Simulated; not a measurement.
**SbH2+ (singlet): one geometry, many settings at scale of all distances = 1.477**

Aim: run SbH2+ (singlet) at one geometry under a spread of methods and options, and see what each costs and gives.

Computed with an electronic-structure code, Gaussian basis. Level: the settings change from run to run.

20 further runs of the same task are left out: 16 that didn't finish, 4 set aside as unsound or not needed.

## 1. The geometry

The geometry derives from a PBE0/def2-TZVP stationary point (not a proven minimum). All distances are scaled together. No spin-orbit coupling is included. Elements past krypton take def2 core potentials.

3 atoms, charge 1, spin multiplicity 1.

Atoms are counted from 1 here; the program's logs count them from 0.

No contacts short enough for the rule that draws bonds.

## 2. CASCI(4,7)/def2-SVP

Contents of in.yaml:

```yaml
crystal:
  periodic: [false, false, false]
  atoms:
    - {symbol: Sb, position_ang: [0.000000, -0.029010, 0.000001]}
    - {symbol: H, position_ang: [0.000000, 1.752174, -1.787567]}
    - {symbol: H, position_ang: [0.000000, 1.752260, 1.787482]}
basis:
  gaussian: {orbitals: def2-SVP, fitting: {mean_field: def2-universal-jkfit}}
total_charge: 1
correlation: {active_space: {window: {electrons: 4, orbitals: 7}, fixed_orbitals: true}}
accuracy: high
```

The run is started by

```bash
> dft run in.yaml --threads 1 --pin off --events-out ev --progress --plain --max-ram 2393MiB
```

What it wrote:

```text
Functional definition: HF
  name "HF"
  cite "Fock, Z. Phys. 61, 126 (1930) doi:10.1007/BF01340294"
  parent pbe
  exchange = exact_x
  correlation = 0
254 factors; integrals over basis functions are off by at most 5.5e-1 eV
mean field evaluation 1: about -6528.3779 eV, gradient 6.7e0 eV
mean field evaluation 2: about -6528.6444 eV, gradient 2.8e0 eV
mean field evaluation 4: about -6528.6841 eV, gradient 1.9e-1 eV
mean field -6528.68454002 eV, -239.9247315443 hartree, gradient 8.7e-9 eV, S^2 0.000000; 0 other end points of the search recorded, 0 dependent functions left out
reference -6528.68454002 eV, -239.9247315443 hartree; 12, 12 occupied and 24, 24 virtual orbitals, 254 factors
state -6530.61631929 eV, -239.9957231232 hartree
Total energy: -6530.61631929 eV, -239.9957231232 hartree
```

It took 0.52 s on 1 thread of Intel Xeon at 2.50GHz, shared host.

From the report: 113 determinants; active occupations 1.82, 1.82, 0.18, 0.17, 0.00, 0.00, 0.00.

## 3. CCSDT(Q)/B on RHF/def2-SVP

Contents of in.yaml:

```yaml
crystal:
  periodic: [false, false, false]
  atoms:
    - {symbol: Sb, position_ang: [0.000000, -0.029010, 0.000001]}
    - {symbol: H, position_ang: [0.000000, 1.752174, -1.787567]}
    - {symbol: H, position_ang: [0.000000, 1.752260, 1.787482]}
basis:
  gaussian: {orbitals: def2-SVP}
total_charge: 1
magnetization: {spin_polarized: false}
correlation: {method: ccsdt_q_b, electrons: outside_noble_gas}
```

Launched as before.

What it wrote (excerpt; [...] marks lines left out):

```text
Functional definition: HF
  name "HF"
  cite "Fock, Z. Phys. 61, 126 (1930) doi:10.1007/BF01340294"
  parent pbe
[...]
754 factors; integrals over basis functions are off by at most 1.1e-7 eV
[...]
mean field -6528.68325171 eV, -239.9246842000 hartree, gradient 8.5e-7 eV, S^2 0.000000; 0 other end points of the search recorded, 0 dependent functions left out; unrestricted orbitals would lower it
[...]
unrestricted determinant -6530.08904341 eV, -239.9763460919 hartree, S^2 1.4079
9 core orbitals not correlated: weight in the atoms' cores, before any rotation towards them, 1.000 or more for the frozen orbitals, at most 0.000 for the correlated occupied ones
reference -6528.68325171 eV, -239.9246842000 hartree; 3, 3 occupied and 24, 24 virtual orbitals, 754 factors
second order -2.69217391 eV of doubles, -0.00000000 eV of singles
cycle   1  -3.34273688 eV  change   -6.5e-1 eV  update   1.2e-1
[...]
cycle  18  -4.19687598 eV  change    4.7e-7 eV  update   5.1e-7
perturbative correction -0.00506225 eV, -0.0001860344 hartree
Total energy: -6532.88518995 eV, -240.0791025820 hartree
```

It took 12 s on 1 thread of Intel Xeon at 2.50GHz, shared host.

From the report: correlation -4.2019 eV; T1 0.033; largest double amplitude 0.21.

## 4. BCCD(T) on RHF/def2-mTZVP

in.yaml: that of step 3 with these lines changed.

```diff
@@ -7,5 +7,6 @@
 basis:
-  gaussian: {orbitals: def2-SVP}
+  gaussian: {orbitals: def2-mTZVP}
 total_charge: 1
 magnetization: {spin_polarized: false}
-correlation: {method: ccsdt_q_b, electrons: outside_noble_gas}
+correlation: {method: bccd_t, electrons: all}
+output: {forces: true}
```

The command is unchanged.

What it wrote (excerpt; [...] marks lines left out):

```text
Functional definition: HF
  name "HF"
  cite "Fock, Z. Phys. 61, 126 (1930) doi:10.1007/BF01340294"
  parent pbe
[...]
486 factors; integrals over basis functions are off by at most 2.0e-4 eV
[...]
mean field -6528.81888587 eV, -239.9296686635 hartree, gradient 3.8e-6 eV, S^2 0.000000; 0 other end points of the search recorded, 0 dependent functions left out; unrestricted orbitals would lower it
[...]
unrestricted determinant -6530.22969968 eV, -239.9815151147 hartree, S^2 1.4113
reference -6528.81888587 eV, -239.9296686635 hartree; 12, 12 occupied and 30, 30 virtual orbitals, 486 factors
second order -5.02217765 eV of doubles, -0.00000000 eV of singles
cycle   1  -5.61432517 eV  change   -5.9e-1 eV  update   1.2e-1
[...]
cycle  14  -6.29662223 eV  change    1.4e-6 eV  update   8.2e-7
perturbative correction -0.27600266 eV, -0.0101429105 hartree
[...]
Total energy: -6535.39151075 eV, -240.1712081728 hartree
Atom 0 at     0.000000    -0.029010     0.000001 Å, force     0.000000     2.569690    -0.000062 eV/Å
Atom 1 at     0.000000     1.752174    -1.787567 Å, force     0.000000    -1.284814     1.308194 eV/Å
Atom 2 at     0.000000     1.752260     1.787482 Å, force    -0.000000    -1.284877    -1.308132 eV/Å
Dipole moment:    -0.000000     0.041546    -0.000001 e Å
```

It took 18 s on 1 thread of Intel Xeon at 2.50GHz, shared host.

From the report: correlation -6.5726 eV; largest double amplitude 0.19.

## 5. BCCD on RHF/def2-TZVP

in.yaml: that of step 4 with these lines changed.

```diff
@@ -7,6 +7,6 @@
 basis:
-  gaussian: {orbitals: def2-mTZVP}
+  gaussian: {orbitals: def2-TZVP}
 total_charge: 1
 magnetization: {spin_polarized: false}
-correlation: {method: bccd_t, electrons: all}
-output: {forces: true}
+correlation: {method: bccd, electrons: outside_noble_gas}
+accuracy: high
```

The command is unchanged.

What it wrote (excerpt; [...] marks lines left out):

```text
Functional definition: HF
  name "HF"
  cite "Fock, Z. Phys. 61, 126 (1930) doi:10.1007/BF01340294"
  parent pbe
[...]
1119 factors; integrals over basis functions are off by at most 2.2e-9 eV
[...]
mean field -6528.91782683 eV, -239.9333046764 hartree, gradient 2.5e-8 eV, S^2 0.000000; 0 other end points of the search recorded, 0 dependent functions left out; unrestricted orbitals would lower it
[...]
unrestricted determinant -6530.28452859 eV, -239.9835300398 hartree, S^2 1.4011
9 core orbitals not correlated: weight in the atoms' cores, before any rotation towards them, 1.000 or more for the frozen orbitals, at most 0.000 for the correlated occupied ones
reference -6528.91782683 eV, -239.9333046764 hartree; 3, 3 occupied and 50, 50 virtual orbitals, 1119 factors
second order -3.09589736 eV of doubles, -0.00000000 eV of singles
cycle   1  -3.74568703 eV  change   -6.5e-1 eV  update   1.1e-1
[...]
cycle  26  -4.33341422 eV  change   4.7e-11 eV  update  6.1e-10
Total energy: -6533.25124104 eV, -240.0925547115 hartree
```

Wall time 26 s (1 thread of Intel Xeon at 2.50GHz, shared host).

From the report: correlation -4.3334 eV; largest double amplitude 0.18.

## 6. BCCD(T) on UHF/def2-SVP

Contents of in.yaml:

```yaml
crystal:
  periodic: [false, false, false]
  atoms:
    - {symbol: Sb, position_ang: [0.000000, -0.029010, 0.000001]}
    - {symbol: H, position_ang: [0.000000, 1.752174, -1.787567]}
    - {symbol: H, position_ang: [0.000000, 1.752260, 1.787482]}
basis:
  gaussian: {orbitals: def2-SVP, fitting: {mean_field: def2-universal-jkfit}}
total_charge: 1
magnetization: {spin_polarized: true, initial_magnetization: 0}
hamiltonian: {pseudopotentials: {relativity: scalar}}
correlation: {method: bccd_t, electrons: outside_noble_gas}
```

Same command.

What it wrote (excerpt; [...] marks lines left out):

```text
Functional definition: HF
  name "HF"
  cite "Fock, Z. Phys. 61, 126 (1930) doi:10.1007/BF01340294"
  parent pbe
[...]
254 factors; integrals over basis functions are off by at most 5.5e-1 eV
[...]
mean field -6530.08967242 eV, -239.9763692078 hartree, gradient 1.8e-6 eV, S^2 1.407734; 26 other end points of the search recorded, 0 dependent functions left out
determinant -6530.08967242 eV, -239.9763692078 hartree, with singles and doubles -6532.49351626 eV, -240.0647088395 hartree
determinant -6529.92972616 eV, -239.9704912910 hartree, with singles and doubles -6531.82651281 eV, -240.0401969149 hartree
determinant -6529.85992716 eV, -239.9679262253 hartree, with singles and doubles -6531.73272048 eV, -240.0367501104 hartree
determinant -6529.83543139 eV, -239.9670260220 hartree, with singles and doubles -6532.51937450 eV, -240.0656591123 hartree
[...]
determinant -6529.12609429 eV, -239.9409583644 hartree, with singles and doubles -6531.85675685 eV, -240.0413083628 hartree
determinant -6527.98811760 eV, -239.8991384925 hartree, with singles and doubles -6529.93760478 eV, -239.9707808251 hartree
determinant -6527.52924355 eV, -239.8822751824 hartree, with singles and doubles -6529.05643530 eV, -239.9383984439 hartree
determinant -6527.40861806 eV, -239.8778422773 hartree, with no singles and doubles
9 core orbitals not correlated: weight in the atoms' cores, before any rotation towards them, 1.000 or more for the frozen orbitals, at most 0.000 for the correlated occupied ones
reference -6530.08967242 eV, -239.9763692078 hartree; 3, 3 occupied and 24, 24 virtual orbitals, 254 factors
second order -1.26176550 eV of doubles, -0.00000000 eV of singles
cycle   1  -2.84087274 eV  change   -3.7e-1 eV  update   1.0e-1
[...]
cycle  20  -2.59143126 eV  change    9.8e-7 eV  update   7.3e-7
perturbative correction -0.15666356 eV, -0.0057572798 hartree
Total energy: -6532.83776724 eV, -240.0773598297 hartree
Relativity: scalar
```

It took 22 s on 1 thread of Intel Xeon at 2.50GHz, shared host.

From the report: ⟨S²⟩ of the determinant 1.408 (pure singlet: 0.00); correlation -2.7481 eV; largest double amplitude 0.19. The determinant is far from a pure spin state, so its energy mixes those of several spin states (harmless only where they are near-degenerate, as at dissociation).

## 7. NEVPT2(2,10)/def2-SVP

Contents of in.yaml:

```yaml
crystal:
  periodic: [false, false, false]
  atoms:
    - {symbol: Sb, position_ang: [0.000000, -0.029010, 0.000001]}
    - {symbol: H, position_ang: [0.000000, 1.752174, -1.787567]}
    - {symbol: H, position_ang: [0.000000, 1.752260, 1.787482]}
basis:
  gaussian: {orbitals: def2-SVP}
total_charge: 1
correlation: {method: sc_nevpt2, electrons: outside_noble_gas, active_space: {window: {electrons: 2, orbitals: 10}}}
accuracy: high
output: {forces: true}
```

Same command.

What it wrote (excerpt; [...] marks lines left out):

```text
Functional definition: HF
  name "HF"
  cite "Fock, Z. Phys. 61, 126 (1930) doi:10.1007/BF01340294"
  parent pbe
[...]
790 factors; integrals over basis functions are off by at most 2.8e-9 eV
[...]
mean field -6528.68325172 eV, -239.9246842001 hartree, gradient 1.5e-8 eV, S^2 0.000000; 0 other end points of the search recorded, 0 dependent functions left out; unrestricted orbitals would lower it
reference -6528.68325172 eV, -239.9246842001 hartree; 12, 12 occupied and 24, 24 virtual orbitals, 790 factors
state -6530.03582158 eV, -239.9743902256 hartree
state -6530.03582158 eV, -239.9743902256 hartree; corrected -6531.65727476 eV, -240.0339775310 hartree
WARN: 2 active orbitals are nearly empty or full. The corrections depend on them more than the energy does, and are more stable in an active space without them
[...]
WARN: the results are in doubt because the forces break the atoms' symmetry
Total energy: -6531.65727476 eV, -240.0339775310 hartree
Atom 0 at     0.000000    -0.029010     0.000001 Å, force    -0.000000     3.608946     0.683182 eV/Å
Atom 1 at     0.000000     1.752174    -1.787567 Å, force    -0.000000    -1.463998     1.485172 eV/Å
Atom 2 at     0.000000     1.752260     1.787482 Å, force     0.000000    -2.144948    -2.168355 eV/Å
Dipole moment:    -0.000000     0.110608     0.038737 e Å
In doubt: the forces break the atoms' symmetry
```

It took 83 s on 1 thread of Intel Xeon at 2.50GHz, shared host.

From the report: 58 determinants; active occupations 1.79, 0.21, 0.00, 0.00, 0.00, 0.00, 0.00, 0.00, 0.00, 0.00. The program marks this result as in doubt; its last lines say why.

## 8. All runs side by side

Where basis and cores are those of an earlier FCI/def2-SVP run (-6532.8842 eV), and the state is the same kind, the miss against it is given. † marks a result that the program doubts.

```tsv
level	correlated	functions	energy (eV)	from FCI (meV)	time
CASCI(4,7)/def2-SVP		36	-6530.6163	2267.9	0.52 s
CCSDT(Q)/B on RHF/def2-SVP	outside noble gas	36	-6532.8852	-1.0	12 s
BCCD(T) on RHF/def2-mTZVP	all	42	-6535.3915		18 s
BCCD on RHF/def2-TZVP	outside noble gas	62	-6533.2512		26 s
BCCD(T) on UHF/def2-SVP (relativity set)	outside noble gas	36	-6532.8378		22 s
NEVPT2(2,10)/def2-SVP †	outside noble gas	36	-6531.6573	1226.9	83 s
```

## 9. Summary of results

| quantity | value |
| --- | --- |
| runs | 6 |
| quickest | CASCI(4,7)/def2-SVP, 0.52 s |
| slowest | NEVPT2(2,10)/def2-SVP †, 83 s |

In words: Total energies in different bases, with other cores or another treatment of relativity can't be set against each other. NEVPT2(2,10)/def2-SVP † took 159 times as long as CASCI(4,7)/def2-SVP; the jobs differ in more than the method. Among the correlated runs with a miss given, it spans -1 to +1227 meV. Hartree-Fock, CASSCF and CASCI lack dynamic correlation by design.
